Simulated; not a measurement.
# YHg: a relaxation

Aim: a sound relaxation of YHg. The structure is shown as the input types it.

Computed with an electronic-structure code (DFT, r2SCAN, PAW with the program's default frozen-core files, scalar-relativistic; relaxation of cell and atoms, unless a step's input says otherwise).

**1. The structure to begin with**

The structure is cubic, space group Pm-3m (No. 221). Conventional cell: a = 3.680 Å, b = 3.680 Å, c = 3.680 Å, α = 90.00°, β = 90.00°, γ = 90.00°. Y (site symmetry m-3m) is surrounded by 8 Hg at 3.19 Å. Hg (site symmetry m-3m) has 8 Y at 3.19 Å in its first shell of neighbours.

Structure file:

```cif
data_structure
_symmetry_space_group_name_H-M 'P 1'
_symmetry_Int_Tables_number 1
_cell_length_a 3.6800
_cell_length_b 3.6800
_cell_length_c 3.6800
_cell_angle_alpha 90.000
_cell_angle_beta 90.000
_cell_angle_gamma 90.000
_cell_volume 49.84
loop_
_atom_site_label
_atom_site_type_symbol
_atom_site_fract_x
_atom_site_fract_y
_atom_site_fract_z
_atom_site_occupancy
Y1 Y 0.50000 0.50000 0.50000 1
Hg1 Hg 0.00000 0.00000 0.00000 1
```

**2. Input and run**

File input.yaml:

```yaml
crystal:
  lattice:
    - [3.68, 0.0, 0.0]
    - [0.0, 3.68, 0.0]
    - [0.0, 0.0, 3.68]
  atoms:
    - { symbol: "Y", position: [0.5, 0.5, 0.5] }
    - { symbol: Hg, position: [0.0, 0.0, 0.0] }
kpoints:
  mp_grid: { grid: [14, 14, 14] }
scf:
  occupations: { method: fermi_dirac, width: 0.08 }
  max_iter: 2
hamiltonian:
  xc: r2scan
  pseudopotentials: { kind: paw }
relax:
  f_tol: 0.002
  max_steps: 80
  cell: {}
output:
  forces: true
  stress: true
  write_density: true
  write_potential: true
  elf: true
  volumetric_format: npy
```

On the command line:

```
dft run input.yaml --threads 1 --pin off --max-ram 2560MiB --backend cpu --events-out ev --progress --plain --runs-dir out
```

Output:

```text
Engine: dft
Pseudopotentials: kind: paw
Pseudopotential: Y, paw, valence charge 11, recommended cutoff 500 eV (meta_gga), Y.paw
Pseudopotential: Hg, paw, valence charge 20, recommended cutoff 500 eV (meta_gga), Hg.paw
Functional definition: r2SCAN
  parameter k0 = 0.174
  parameter k1 = 0.065
  parameter a1 = 4.9479
  exchange = r2scan_x(k0 = k0, k1 = k1, a1 = a1)
  correlation = r2scan_c
Crystal: 2 atoms, lattice volume = 49.836 Å³
Basis set: ecut = 500 eV, 1309 PW (Γ), exchange–correlation on 108×108×108 points (64 copies of the dense FFT grid, shifted against one another)
Bands: 20, of which v1, the nominal top of the filled ones, is band 16 counted from 1 (15 counted from 0)
Symmetry: 48 space group operations
Space group: Pm-3m (ITA 221), of the structure as read, at distance tolerance 3.7e-5 Å
k-points: 120 of 2744
Non-local potential: Y, projectors of the file, l = 0: 3, l = 1: 2, l = 2: 2, l = 3: 1
Non-local potential: Hg, projectors of the file, l = 0: 3, l = 1: 2, l = 2: 2, l = 3: 1
PAW form: soft (Blöchl's): semilocal exchange-correlation on the pseudo side does not see the compensation charge
PAW frozen core: Y, regenerated for the run's functional (the file was generated under x = pbe(κ = 0.804, μ = 0.2195149727645171), c = pbe(β = 0.06672455060314922))
PAW frozen core: Hg, regenerated for the run's functional (the file was generated under x = pbe(κ = 0.804, μ = 0.2195149727645171), c = pbe(β = 0.06672455060314922))
PAW one-centre angular grid: Y, 590 points (default); XC on 160 Gauss nodes
PAW one-centre angular grid: Hg, 590 points (default); XC on 160 Gauss nodes
Initial density: superposition of atomic densities (neutral atoms: chi_scale 0, normalization atom), corrected by the library's trained network
Initial wavefunctions: pseudopotential atomic-orbital guess
Functional: x = r2scan, c = r2scan; τ floored in thin density (d = 2e-4 eV/Å³)
SCF iter   1: F=—  HF=-17688.736269 eV  |F-HF|=—  |Δ(HF+E_count)|=         —  Δρ=7.62e-3  dr2=5.53e-2  dr2_τ=9.51e-3  ethr=1.77e-3  ⟨swp⟩=1.0  Hψ=12783  notcnv=0
preconditioner: auto → Kerker (q_TF=auto, 2.521 Å⁻¹)  [metal: Δε(μ)=0.038 eV  Ē_g=14.081 eV  σ=0.080 eV  W_gap=0.12  n_scr=18 (ndim 8)  ℏωp=24.1 eV  f_vac=0.000  D(μ)=1.31/eV (n_scr^D=6)]
SCF iter   2: F=—  HF=-17688.761830 eV  |F-HF|=—  |Δ(HF+E_count)|=   2.56e-2  Δρ=4.72e-3  dr2=2.42e-2  dr2_τ=5.59e-4  ethr=1.79e-4  ⟨swp⟩=1.0  Hψ=7006  notcnv=0
Error: did not converge after 2 iterations: dr2 = 2.42e-2 (threshold 1.00e-7), under the density mixer `msr1`, which `scf.mixing.algorithm: auto` chose by the deck's other keys (type `scf.mixing.algorithm: msr1` to keep it); raise `scf.max_iter`, which need not help a stalled SCF, or adjust the mixing (`scf.mixing`) or, under a smearing, its width (`scf.occupations.width`, in either direction: another width is another result); this SCF holds its density and magnetisation to the symmetry operations that it keeps, and cannot end on a state that breaks one of them: if the state sought breaks one, re-run with `crystal.symmetry.detect: false`, without `crystal.symmetry.time_reversal: true`, on a non-collinear deck whose state breaks time reversal, with `crystal.symmetry.time_reversal: false` beside it (there exact exchange or a DFT+U term alone can polarise the run; a magnetic state wants starting moments), where the deck allows it (that run may end on another state, and need not converge either); this run sums exchange and correlation on more points than the dense box has (`basis.xc_grid`), where a deck that converges on the dense box may not converge: try another level (where the key is left out runs that use forces, runs that use the stress, dielectric runs by a finite field, finite-displacement phonons, runs of phonons.displacement_patterns under a GGA or a meta-GGA, phonons by method: dfpt, dielectric runs by the response, runs on support functions, runs on PAW files under a meta-GGA or a hybrid on one, runs at kind: all_electron or under a hybrid on a GGA, runs under a text's formulas of a gradient, and runs on PAW files that evaluate rPW86 or Becke's exchange or LYP's correlation can take a finer level, which can go by the root key accuracy; a number is taken as typed), or, where it is served, `1`, the dense box, on which forces and the stress change with where the atoms sit on the grid; a lower level also moves a field's Born charges, by the response (dielectric, § Limitations, in the input reference) or by a finite field; under a meta-GGA, try another mixer (`scf.mixing.algorithm: anderson` or `broyden`); mind that the stability of the state on which such a run converges can go unchecked at the default of `scf.lower_state_search`; see `basis.xc_grid`, Limitations — the other mixer that `auto` picks from is left to try (`scf.mixing.algorithm: broyden`); it can need more iterations, either can converge an SCF that the other leaves open, and the two can end on different states; the input reference at `scf.mixing.algorithm` says more, and from which start to try it
```

It took 6.4 s on 1 thread of Arm Neoverse V1, shared host; peak memory 0.44 GiB.

**3. What went wrong**

After 2 cycles the loop was ended unconverged. The density residual dr2 fell from 0.0553 to 0.0242 eV (threshold 1.0e-7) and was still falling. Nothing that it prints is a result.

The suspect setting: scf.max_iter is 2. The limit on iterations ended the loop before it was done.

Remedy: delete scf.max_iter (the default then holds).

**4. The mended run**

Other changes include output requests.

input.yaml, as its differences from that of step 2:

```diff
@@ -12,3 +12,2 @@
   occupations: { method: fermi_dirac, width: 0.08 }
-  max_iter: 2
 hamiltonian:
@@ -23,5 +22 @@
   stress: true
-  write_density: true
-  write_potential: true
-  elf: true
-  volumetric_format: npy
```

On the command line:

```
dft run input.yaml --threads 1 --pin off --max-ram 2560MiB --backend cpu --events-out ev --progress --plain --runs-dir out
```

Excerpt of the output:

```text
[...]
Basis set: ecut = 500 eV, 1309 PW (Γ), exchange–correlation on 108×108×108 points (64 copies of the dense FFT grid, shifted against one another)
[...]
k-points: 120 of 2744
[...]
SCF iter   1: F=—  HF=-17688.735741 eV  |F-HF|=—  |Δ(HF+E_count)|=         —  Δρ=7.62e-3  dr2=5.51e-2  dr2_τ=9.51e-3  ethr=1.77e-3  ⟨swp⟩=5.7  Hψ=9903  notcnv=0
preconditioner: auto → Kerker (q_TF=auto, 2.521 Å⁻¹)  [metal: Δε(μ)=0.038 eV  Ē_g=14.081 eV  σ=0.080 eV  W_gap=0.12  n_scr=18 (ndim 8)  ℏωp=24.1 eV  f_vac=0.000  D(μ)=1.31/eV (n_scr^D=6)]
SCF iter   2: F=—  HF=-17688.761807 eV  |F-HF|=—  |Δ(HF+E_count)|=   2.61e-2  Δρ=4.74e-3  dr2=2.45e-2  dr2_τ=5.42e-4  ethr=1.78e-4  ⟨swp⟩=2.1  Hψ=3925  notcnv=0
[...]
relax step   1: F+E_penalty+E_count = -17688.75688707 eV  Δ(F+E_penalty+E_count) = +0.000e0 eV  max|allowed force component| = 1.694e-29 eV/Å  Δτ_max = 0.0000 Å  P = +1.524 GPa  Ω = 49.836 Å³  (7 SCF iters, dr2 threshold 1.00e-7 eV, accepted)
[...]
Basis set: ecut = 500 eV, 1357 PW (Γ), exchange–correlation on 108×108×108 points (64 copies of the dense FFT grid, shifted against one another)
[...]
relax step   2: F+E_penalty+E_count = -17688.75847602 eV  Δ(F+E_penalty+E_count) = -1.589e-3 eV  max|allowed force component| = 8.546e-31 eV/Å  Δτ_max = 0.0000 Å  P = -1.046 GPa  Ω = 51.596 Å³  energy of the carried Pulay correction = -5.795e-4 eV  (6 SCF iter
[...]
relax step   3: F+E_penalty+E_count = -17688.76121781 eV  Δ(F+E_penalty+E_count) = -2.742e-3 eV  max|allowed force component| = 9.203e-31 eV/Å  Δτ_max = 0.0000 Å  P = -0.039 GPa  Ω = 50.865 Å³  energy of the carried Pulay correction = -3.412e-4 eV  (5 SCF iter
Basis set: ecut = 500 eV, 1309 PW (Γ), exchange–correlation on 120×120×120 points (64 copies of the dense FFT grid, shifted against one another)
[...]
SCF iter   5: F=—  HF=-17688.761569 eV  |F-HF|=—  |Δ(HF+E_count)|=   1.75e-9  Δρ=2.69e-7  dr2=2.01e-11  dr2_τ=6.92e-12  ethr=1.84e-12  ⟨swp⟩=2.0  Hψ=3734  notcnv=0
SCF iter   6: F=-17688.761569 eV  HF=-17688.761569 eV  |F-HF|=3.64e-12  |Δ(HF+E_count)|=  1.13e-10  Δρ=6.55e-8  dr2=1.13e-12  dr2_τ=2.10e-13  ethr=1.00e-12  ⟨swp⟩=5.7  Hψ=9806  notcnv=0
[...]
relax step   4: F+E_penalty+E_count = -17688.76156930 eV  Δ(F+E_penalty+E_count) = -3.515e-4 eV  max|allowed force component| = 1.972e-30 eV/Å  Δτ_max = 0.0000 Å  P = -0.036 GPa  Ω = 50.865 Å³  stress off target by 3.59e-2 GPa  SCF on the basis re-selected at 
[...]
SCF converged after 6 iterations
Free energy (F): -17688.761569 eV
[...]
E sigma→0 (E₀):  -17688.746096 eV
[...]
Fermi energy:    13.656574 eV
[...]
  P = ⅓ Tr σ = -0.0359 GPa (-0.359 kbar)
--- Relaxed structure (3 steps of the walk, 3 accepted, 1 SCFs on fresh bases) ---
[...]
```

Wall time 53 s (1 thread of Arm Neoverse V1, shared host); peak memory 0.54 GiB.

Residuals of both tries. The quantity is the density residual dr2, in eV.

```csv
cycle,first try,second try
1,0.0553,0.0551
2,0.0242,0.0245
3,-,8.0e-4
4,-,8.0e-5
5,-,1.7e-6
6,-,1.5e-7
7,-,3.1e-8
```

**5. Results**

```
                           quantity                        value
                          first try                not converged
                              cause  too low a cap on iterations
                         second try                    converged
energy (zero set by the potentials)               -17688.7616 eV
                           pressure                    -0.04 GPa
                    gap on the mesh    none (metal on this mesh)
                      largest force                   0.000 eV/Å
```

With the input mended the run converges.
